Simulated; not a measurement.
# TiVC2 (R-3m): a series of runs

One crystal, TiVC2, is run at these levels: PBEsol; tasks: single point.

Program: an electronic-structure code. These are calculated values, not measurements. Logs are shortened: lines on timing, memory, paths and dates and some standing lists are left out, and cuts for length are marked.

### 1 The crystal as given

It takes space group R-3m (No. 166, trigonal). Conventional cell: a = 2.997 Å, b = 2.997 Å, c = 14.735 Å, α = 90.00°, β = 90.00°, γ = 120.00°. Around V (site symmetry -3m) lie 6 C at 2.10 Å. Around Ti (site symmetry -3m) lie 6 C at 2.15 Å. Around C (site symmetry 3m) lie 3 V at 2.10 Å and 3 Ti at 2.15 Å.

The cell comes from a database or a generator and needn't be the stable form of this composition.

### 2 Single point, PBEsol, collinear spin, random start

Contents of input.yaml:

```yaml
crystal:
  lattice:
    - [1.498701984, 0.8652759939, 4.9115993454]
    - [-1.498701984, 0.8652759939, 4.9115993454]
    - [0.0, -1.7305519878, 4.9115993454]
  atoms:
    - { symbol: V, position: [0.0, 0.0, 0.0], spin: 0.89 }
    - { symbol: Ti, position: [0.5, 0.5, 0.5], spin: -0.83 }
    - { symbol: C, position: [0.746917, 0.746917, 0.746917] }
    - { symbol: C, position: [0.253083, 0.253083, 0.253083] }
hamiltonian:
  xc: pbesol
  pseudopotentials: { kind: paw }
magnetization:
  spin_polarized: true
kpoints:
  mp_grid: { grid: [10, 10, 10] }
scf:
  occupations: { method: fermi_dirac, width: 0.05 }
output:
  forces: true
  stress: true
  eigenvalues: true
```

Potentials or basis: built-in PAW.

Run with:

```sh
$ dft run input.yaml --threads 2 --pin off --max-ram 5632MiB --backend cpu --events-out ev --progress --plain --runs-dir out
```

The log of the run:

```text
Warning: RAYON_NUM_THREADS=2 ignored (pool sized by the plan → 2); use --threads N
basis.fft_grid_basis auto: the FFT boxes are laid along the combinations [[1, 0, -1], [0, 1, -1], [0, 0, 1]] of the cell's own vectors, 2.997, 2.997 and 5.208 Å long. The dense box has 24×24×36 points. Along the cell's own vectors, as sized, it would have 36×36×36, 2.25 times as many. Of the 12 symmetry operations that the crystal satisfies within crystal.symmetry.tolerance (time reversal apart; of a slab, those that keep its plane) the dense box along the cell's own vectors carries 12, and the one as laid loses 8 of those. basis.fft_grid_basis: typed keeps the cell's own vectors: state it where this run's energies or levels are differenced outside the engine with another run's, or held beside a run that keeps those vectors.
Engine: dft, aarch64-unknown-linux-gnu
Pseudopotentials: kind: paw
Pseudopotential: V, paw, valence charge 13, recommended cutoff 420 eV (normal), V.paw
Pseudopotential: Ti, paw, valence charge 12, recommended cutoff 420 eV (normal), Ti.paw
Pseudopotential: C, paw, valence charge 4, recommended cutoff 420 eV (normal), C.paw
Functional definition: PBEsol
  exchange = pbesol_x
  correlation = pbesol_c
Crystal: 4 atoms, lattice volume = 38.216 Å³
Basis set: ecut = 420 eV, 707 PW (Γ), FFT grids on a1−a3, a2−a3, a3, exchange–correlation on 48×48×72 points (8 copies of the dense FFT grid, shifted against one another)
Bands: 22, of which v1, the nominal top of the filled ones, is band 17 counted from 1 (16 counted from 0)
Symmetry: 12 space group operations
Space group: R-3m (ITA 166), of the structure as read, at distance tolerance 3.4e-5 Å
Magnetic group: BNS 166.97 (UNI 1327), of the structure as read, at distance tolerance 3.4e-5 Å
k-points: 116 of 1000
Non-local potential: V, projectors of the file, l = 0: 3, l = 1: 2, l = 2: 3, l = 3: 1
Non-local potential: Ti, projectors of the file, l = 0: 3, l = 1: 2, l = 2: 3, l = 3: 1
Non-local potential: C, projectors of the file, l = 0: 2, l = 1: 2, l = 2: 1
PAW form: soft (Blöchl's): semilocal exchange-correlation on the pseudo side does not see the compensation charge
PAW frozen core: V, regenerated for the run's functional, and the local potential with it (the file was generated under x = pbe(κ = 0.804, μ = 0.2195149727645171), c = pbe(β = 0.06672455060314922))
PAW frozen core: Ti, regenerated for the run's functional, and the local potential with it (the file was generated under x = pbe(κ = 0.804, μ = 0.2195149727645171), c = pbe(β = 0.06672455060314922))
PAW frozen core: C, regenerated for the run's functional, and the local potential with it (the file was generated under x = pbe(κ = 0.804, μ = 0.2195149727645171), c = pbe(β = 0.06672455060314922))
PAW one-centre angular grid: V, 590 points (default); XC on 64 Gauss nodes
PAW one-centre angular grid: Ti, 590 points (default); XC on 64 Gauss nodes
PAW one-centre angular grid: C, 110 points (default); XC on 64 Gauss nodes
Initial density: superposition of atomic densities (chi_scale 0.1, normalization cell, long waves kept (reshape's long-wave potential 0.01 eV rms))
Starting moments: Σ|m| = 1.72 μB on 2 of 4 sites
Initial wavefunctions: pseudopotential atomic-orbital guess
Functional: x = pbesol(κ = 0.804, μ = 0.12345679012345678), c = pbesol(β = 0.046)
SCF iter   1: F=—  HF=-5859.471951 eV  |F-HF|=—  |Δ(HF+E_count)|=         —  Δρ=1.04e-1 (↑1.04e-1 ↓7.85e-2)  dr2=1.24e1  dr2_m=6.81e-1  M=0.040 μB ∫|m|=0.219 μB  β_m=0.30  ethr=3.10e-3  ⟨swp⟩=3.5  Hψ=18672  notcnv=0
Mixer restart at iter 1: flushing history
preconditioner: auto → Kerker (q_TF=auto, 2.662 Å⁻¹)  [metal: Δε(μ)=0.012 eV  Ē_g=8.387 eV  σ=0.050 eV  W_gap=0.06  n_scr=16 (ndim 8)  ℏωp=24.8 eV  f_vac=0.000  D(μ)=1.34/eV (n_scr^D=8)]
spin=Collinear: Kerker preconditioning applied to the charge; magnetization (m = ρ↑ − ρ↓) channel mixes plain (no charge-response kernel on spin).
SCF iter   2: F=—  HF=-5855.744099 eV  |F-HF|=—  |Δ(HF+E_count)|=    3.73e0  Δρ=5.26e-2 (↑5.26e-2 ↓4.02e-2)  dr2=2.39e0  dr2_m=3.50e-1  M=0.047 μB ∫|m|=0.181 μB  β_m=0.42  ethr=3.10e-3  ⟨swp⟩=2.3  Hψ=11562  notcnv=0  defer=115
SCF iter   3: F=—  HF=-5854.690345 eV  |F-HF|=—  |Δ(HF+E_count)|=    1.05e0  Δρ=2.36e-2 (↑1.56e-2 ↓2.36e-2)  dr2=1.62e-1  dr2_m=6.81e-2  M=0.038 μB ∫|m|=0.120 μB  β_m=0.71  ethr=3.10e-3  ⟨swp⟩=2.6  Hψ=8877  notcnv=0  defer=108
SCF iter   4: F=—  HF=-5855.482164 eV  |F-HF|=—  |Δ(HF+E_count)|=   7.92e-1  Δρ=5.02e-3 (↑5.02e-3 ↓3.83e-3)  dr2=9.29e-3  dr2_m=3.62e-3  M=0.016 μB ∫|m|=0.045 μB  β_m=0.85  ethr=4.90e-4  ⟨swp⟩=3.0  Hψ=11809  notcnv=0  defer=26
SCF iter   5: F=—  HF=-5855.476590 eV  |F-HF|=—  |Δ(HF+E_count)|=   5.57e-3  Δρ=3.28e-3 (↑1.68e-3 ↓3.28e-3)  dr2=1.23e-2  dr2_m=2.73e-4  M=0.008 μB ∫|m|=0.017 μB  β_m=0.78  ethr=2.82e-5  ⟨swp⟩=2.0  Hψ=10651  notcnv=0  defer=21
SCF iter   6: F=—  HF=-5855.475604 eV  |F-HF|=—  |Δ(HF+E_count)|=   9.86e-4  Δρ=8.45e-4 (↑6.15e-4 ↓8.45e-4)  dr2=5.80e-4  dr2_m=5.06e-5  M=0.004 μB ∫|m|=0.007 μB  β_m=0.82  ethr=2.82e-5  ⟨swp⟩=2.1  Hψ=7893  notcnv=0  defer=21
SCF iter   7: F=—  HF=-5855.475827 eV  |F-HF|=—  |Δ(HF+E_count)|=   2.23e-4  Δρ=5.59e-4 (↑5.59e-4 ↓2.47e-4)  dr2=2.95e-4  dr2_m=1.09e-5  M=0.002 μB ∫|m|=0.004 μB  β_m=0.91  ethr=1.76e-6  ⟨swp⟩=2.0  Hψ=9937  notcnv=0  defer=21
SCF iter   8: F=—  HF=-5855.475951 eV  |F-HF|=—  |Δ(HF+E_count)|=   1.24e-4  Δρ=4.40e-4 (↑4.40e-4 ↓2.38e-4)  dr2=2.36e-4  dr2_m=3.97e-6  M=0.001 μB ∫|m|=0.002 μB  β_m=0.95  ethr=8.94e-7  ⟨swp⟩=1.4  Hψ=5225  notcnv=0  defer=21
SCF iter   9: F=—  HF=-5855.475958 eV  |F-HF|=—  |Δ(HF+E_count)|=   6.21e-6  Δρ=1.20e-4 (↑1.20e-4 ↓5.80e-5)  dr2=1.07e-5  dr2_m=9.87e-7  M=0.000 μB ∫|m|=0.001 μB  β_m=0.98  ethr=7.14e-7  ⟨swp⟩=2.0  Hψ=6336  notcnv=0  defer=21
SCF iter  10: F=—  HF=-5855.475956 eV  |F-HF|=—  |Δ(HF+E_count)|=   1.66e-6  Δρ=1.93e-5 (↑1.93e-5 ↓1.39e-5)  dr2=4.80e-8  dr2_m=8.82e-8  M=0.000 μB ∫|m|=0.000 μB  β_m=0.99  ethr=3.23e-8  ⟨swp⟩=2.0  Hψ=6729  notcnv=0  defer=21
SCF iter  11: F=—  HF=-5855.475956 eV  |F-HF|=—  |Δ(HF+E_count)|=   2.16e-8  Δρ=4.27e-6 (↑4.27e-6 ↓2.28e-6)  dr2=5.19e-9  dr2_m=2.95e-9  M=0.000 μB ∫|m|=0.000 μB  β_m=0.99  ethr=1.45e-10  ⟨swp⟩=2.3  Hψ=7878  notcnv=0  defer=21
SCF iter  12: F=—  HF=-5855.475956 eV  |F-HF|=—  |Δ(HF+E_count)|=  2.96e-10  Δρ=7.30e-7 (↑7.30e-7 ↓2.22e-7)  dr2=2.23e-10  dr2_m=5.01e-11  M=0.000 μB ∫|m|=0.000 μB  β_m=1.00  ethr=1.57e-11  ⟨swp⟩=1.7  Hψ=6939  notcnv=0  defer=21
SCF iter  13: F=-5855.475956 eV  HF=-5855.475956 eV  |F-HF|=1.79e-10  |Δ(HF+E_count)|=  1.18e-11  Δρ=2.69e-7 (↑2.17e-7 ↓2.69e-7)  dr2=1.90e-10  dr2_m=8.78e-13  M=0.000 μB ∫|m|=0.000 μB  ethr=1.00e-12  ⟨swp⟩=1.5  Hψ=13397  notcnv=0
SCF 1 converged in 13 iterations: F = -5855.475956 eV  dr2 = 1.90e-10
WARN: the starting moments were not kept: the SCF closed with an absolute magnetisation of 2.4e-6 μB, where they sum to 1.72 μB in size (2 sites). That is at most 0.1 of that sum. Measured as dr2_m measures the in/out step, that magnetisation stands 1.8e-12 eV from none, at or under the dr2_threshold of 1.0e-7 eV: it is no larger than a step whose dr2_m would equal this threshold. The system may hold no moment; this SCF shows only that its start led to no more than that. To try another start: raise the starting moments (crystal.atoms[].spin, magnetization.per_species, magnetization.initial_magnetization, or on a non-collinear deck that types none of these the spinor_matrix: blocks that start its atoms; where the total moment is fixed, keep their sum and leave initial_magnetization as it is; typed ones take the place of any that the run laid by itself, positive ones on a crystal's lanthanoids without a Hubbard term where scf.initial_density.shell_occupations: [] is typed) or, if the notice of its spin-set hold's release reads "site moments contracting" or "site moments show no strong build", lengthen the hold (scf.mixing.spin_hold: { on: { confirm: 4 } }). Each may lead to a state that holds a moment. A second SCF, from the converged charge density, with the starting moments and any scf.initial_density.shell_occupations laid on it anew, would have followed, and was not run: the deck does not ask for one (magnetization.retry_lost_moments is false, the default). To let it run, set magnetization.retry_lost_moments: true and run the deck again, where that key's refused combinations let it; where memory then withholds it, that run's warning says so.
SCF converged after 13 iterations
Magnetization: 0.0000 μB (16.5000 up, 16.5000 down)
Absolute magnetization: 0.0000 μB (∫|ρ↑−ρ↓|, with the PAW one-centre terms)
Spin contamination: 0.0000 ħ² per cell (⟨S²⟩ above its minimum at these occupations)
Per-site moments (μB) at R_I (Å): [(1.1319310158541197e-6, 0.8645837918009346), (9.454115151587031e-8, 0.8862677828701653), (-3.6947267512289024e-7, 0.8645837918009346), (-3.694726750763505e-7, 0.8645837918009346)]
Free energy (F): -5855.475956 eV
Harris-Foulkes:  -5855.475956 eV  (|F-HF|=1.79e-10)
Internal energy: -5855.461674 eV  (E = F + TS)
E sigma→0 (E₀):  -5855.468815 eV
Entropy (-TS):   -0.014282 eV (-3.570 meV/atom)
Fermi energy:    16.035873 eV
--- Per-component energies (eV) ---
  E_band       = -230.327128
  E_kinetic    = 787.698106
  E_local      = -1727.999347  (includes V_loc(G=0)·N_el)
  E_nonlocal   = 12.621477
  E_hartree    = 741.458480
  E_xc         = -324.988777
  E_vxc        = -409.607102  (∫ρ·V_xc dr)
  E_paw        = -2295.879438  (= ΣΔE_a)
  E_vpaw       = -375.957429  (= ΣTr[D̂ρ^β])
  E_aug_tail   = 0.000367  (compensation charges beyond the density's cutoff)
  E_ewald      = -3048.703807
  E_core_change = 0.331264  (= ΣΔE_core)
  E_smearing   = -0.014282  (= −TS)
  E_closure    = 0.000000  (closes the sum)
  Σ components = -5855.475956   (vs F -5855.475956, Δ=0.00e0)
--- Forces (eV/Å), atoms counted from 1 ---
  atom   1  V      0.00000000     0.00000000     0.00000000
  atom   2  Ti    -0.00000000     0.00000000     0.00000000
  atom   3  C      0.00000000    -0.00000000    -0.02018454
  atom   4  C      0.00000000     0.00000000     0.02018454
  max |Σ_I F_I| component: 5.26e-31 eV/Å
--- Stress (GPa, compression-positive) ---
       -8.725531       0.000000       0.000000
        0.000000      -8.725531       0.000000
        0.000000       0.000000      -8.586483
  P = ⅓ Tr σ = -8.6792 GPa (-86.792 kbar)
--- Band table (eV; the first three rows and the last of 232) ---
  k-point 0 ↑: bands = ["-48.5743", "-40.6228", "-22.5349", "-22.4105", "-22.4105", "-17.0878", "-16.7838", "-16.7838", "2.6080", "6.3985", "9.1781", "12.1703", "12.1703", "15.5346", "15.5346", "15.5981", "16.6817", "16.6817", "17.2322", "17.2473", "17.2473", "18.0687"]
  k-point 1 ↑: bands = ["-48.5710", "-40.6166", "-22.5296", "-22.4371", "-22.4166", "-17.0802", "-16.8303", "-16.7940", "2.8236", "6.3018", "9.4330", "12.1608", "12.2692", "14.8934", "15.2064", "15.2110", "15.6323", "16.5234", "17.4703", "17.6557", "17.9761", "18.3287"]
  k-point 2 ↑: bands = ["-48.5624", "-40.6004", "-22.5159", "-22.5061", "-22.4324", "-17.0602", "-16.9504", "-16.8206", "3.4266", "6.1138", "10.0604", "12.0573", "12.5210", "13.2311", "14.2683", "14.5492", "15.6818", "16.7240", "17.6223", "17.7810", "18.2081", "19.0176"]
  k-point 115 ↓: bands = ["-48.5742", "-40.6231", "-22.5275", "-22.4104", "-22.4104", "-17.1041", "-16.7841", "-16.7841", "3.7854", "4.2247", "12.1822", "12.6960", "13.0127", "13.0127", "13.9058", "13.9058", "16.1028", "16.1028", "17.3937", "17.3937", "17.7736", "18.3813"]
```

It took 23 s on 2 threads of Arm Neoverse V2, shared host; peak memory 0.53 GiB.

What came out:

| Item | Value |
| --- | --- |
| Free energy | -5855.4760 eV |
| Pressure | -8.7 GPa |
| Largest force | 0.020 eV/Å |
| Band gap on the k mesh | none (metal or under the smearing width) |
| Net moment | 0.00 μB per cell |
| Absolute moment | 0.00 μB per cell |

Forces on the atoms (eV/Å):
```
V    0.000  0.000  0.000
Ti   0.000  0.000  0.000
C    0.000  0.000 -0.020
C    0.000  0.000  0.020
```

Caveat: the pressure holds a Pulay correction of +0.3 GPa for the finite cutoff; the PAW data sets come from PBE, with cores solved anew for the run's functional, which leaves a small shift of forces and pressure; the starting moments weren't kept.

### 3 Single point, PBEsol, collinear spin, ferromagnetic start

input.yaml, as its differences from that of step 2:

```diff
@@ -6,4 +6,4 @@
   atoms:
-    - { symbol: V, position: [0.0, 0.0, 0.0], spin: 0.89 }
-    - { symbol: Ti, position: [0.5, 0.5, 0.5], spin: -0.83 }
+    - { symbol: V, position: [0.0, 0.0, 0.0], spin: 3.5 }
+    - { symbol: Ti, position: [0.5, 0.5, 0.5], spin: 2.5 }
     - { symbol: C, position: [0.746917, 0.746917, 0.746917] }
```

Potentials or basis: built-in PAW.

Run with:

```sh
$ dft run input.yaml --threads 2 --pin off --max-ram 5632MiB --backend cpu --events-out ev --progress --plain --runs-dir out
```

The log of the run:

```text
Warning: where an SCF of this run starts from atoms to list the orders of its open shells, V (site 0, from 0) starts with 3.00 μB on its 3d shell, in the place of the 3.50 μB that the deck gives it: its open shells can hold no more by Hund's first rule. To start from spheres of the given moment, type scf.initial_density.shell_occupations: []
Warning: where an SCF of this run starts from atoms to list the orders of its open shells, Ti (site 1, from 0) starts with 2.00 μB on its 3d shell, in the place of the 2.50 μB that the deck gives it: its open shells can hold no more by Hund's first rule. To start from spheres of the given moment, type scf.initial_density.shell_occupations: []
Warning: RAYON_NUM_THREADS=2 ignored (pool sized by the plan → 2); use --threads N
basis.fft_grid_basis auto: the FFT boxes are laid along the combinations [[1, 0, -1], [0, 1, -1], [0, 0, 1]] of the cell's own vectors, 2.997, 2.997 and 5.208 Å long. The dense box has 24×24×36 points. Along the cell's own vectors, as sized, it would have 36×36×36, 2.25 times as many. Of the 12 symmetry operations that the crystal satisfies within crystal.symmetry.tolerance (time reversal apart; of a slab, those that keep its plane) the dense box along the cell's own vectors carries 12, and the one as laid loses 8 of those. basis.fft_grid_basis: typed keeps the cell's own vectors: state it where this run's energies or levels are differenced outside the engine with another run's, or held beside a run that keeps those vectors.
[... 8 set-up lines as earlier in the session ...]
[... 61 lines left out ...]
  E_aug_tail   = 0.000367  (compensation charges beyond the density's cutoff)
  E_ewald      = -3048.703807
  E_core_change = 0.331264  (= ΣΔE_core)
  E_smearing   = -0.014282  (= −TS)
  E_closure    = 0.000000  (closes the sum)
  Σ components = -5855.475956   (vs F -5855.475956, Δ=0.00e0)
--- Forces (eV/Å), atoms counted from 1 ---
  atom   1  V     -0.00000000     0.00000000     0.00000000
  atom   2  Ti    -0.00000000     0.00000000     0.00000000
  atom   3  C      0.00000000    -0.00000000    -0.02018131
  atom   4  C      0.00000000     0.00000000     0.02018131
  max |Σ_I F_I| component: 3.47e-18 eV/Å
--- Stress (GPa, compression-positive) ---
       -8.725542       0.000000       0.000000
        0.000000      -8.725542       0.000000
        0.000000       0.000000      -8.586498
  P = ⅓ Tr σ = -8.6792 GPa (-86.792 kbar)
--- Band table (eV; the first three rows and the last of 232) ---
  k-point 0 ↑: bands = ["-48.5743", "-40.6228", "-22.5349", "-22.4105", "-22.4105", "-17.0878", "-16.7838", "-16.7838", "2.6080", "6.3985", "9.1781", "12.1703", "12.1703", "15.5346", "15.5346", "15.5981", "16.6817", "16.6817", "17.2322", "17.2473", "17.2473", "18.0687", "18.0687", "19.1999"]
  k-point 1 ↑: bands = ["-48.5710", "-40.6166", "-22.5296", "-22.4371", "-22.4165", "-17.0802", "-16.8303", "-16.7940", "2.8236", "6.3018", "9.4330", "12.1608", "12.2692", "14.8934", "15.2064", "15.2110", "15.6323", "16.5234", "17.4703", "17.6557", "17.9761", "18.3287", "18.9464", "19.1082"]
  k-point 2 ↑: bands = ["-48.5624", "-40.6004", "-22.5159", "-22.5061", "-22.4324", "-17.0602", "-16.9504", "-16.8206", "3.4266", "6.1138", "10.0604", "12.0573", "12.5210", "13.2311", "14.2683", "14.5492", "15.6818", "16.7240", "17.6223", "17.7810", "18.2081", "19.0176", "19.2036", "20.5207"]
  k-point 115 ↓: bands = ["-48.5742", "-40.6231", "-22.5275", "-22.4104", "-22.4104", "-17.1041", "-16.7841", "-16.7841", "3.7854", "4.2247", "12.1822", "12.6960", "13.0127", "13.0127", "13.9058", "13.9058", "16.1028", "16.1028", "17.3937", "17.3937", "17.7736", "18.3813", "20.9783", "20.9783"]
```

It took 9.1 s on 2 threads of Arm Neoverse V2, shared host; peak memory 0.49 GiB.

What came out:

```
Free energy            : -5855.4760 eV
Pressure               : -8.7 GPa
Largest force          : 0.020 eV/Å
Band gap on the k mesh : none (metal or under the smearing width)
Net moment             : 0.00 μB per cell
Absolute moment        : 0.00 μB per cell
```

Forces on the atoms (eV/Å):
```
V    0.000  0.000  0.000
Ti   0.000  0.000  0.000
C    0.000  0.000 -0.020
C    0.000  0.000  0.020
```

Caveat: the pressure holds a Pulay correction of +0.3 GPa for the finite cutoff; the PAW data sets come from PBE, with cores solved anew for the run's functional, which leaves a small shift of forces and pressure; the starting moments weren't kept.

(Part 1 of 2 ends here.)
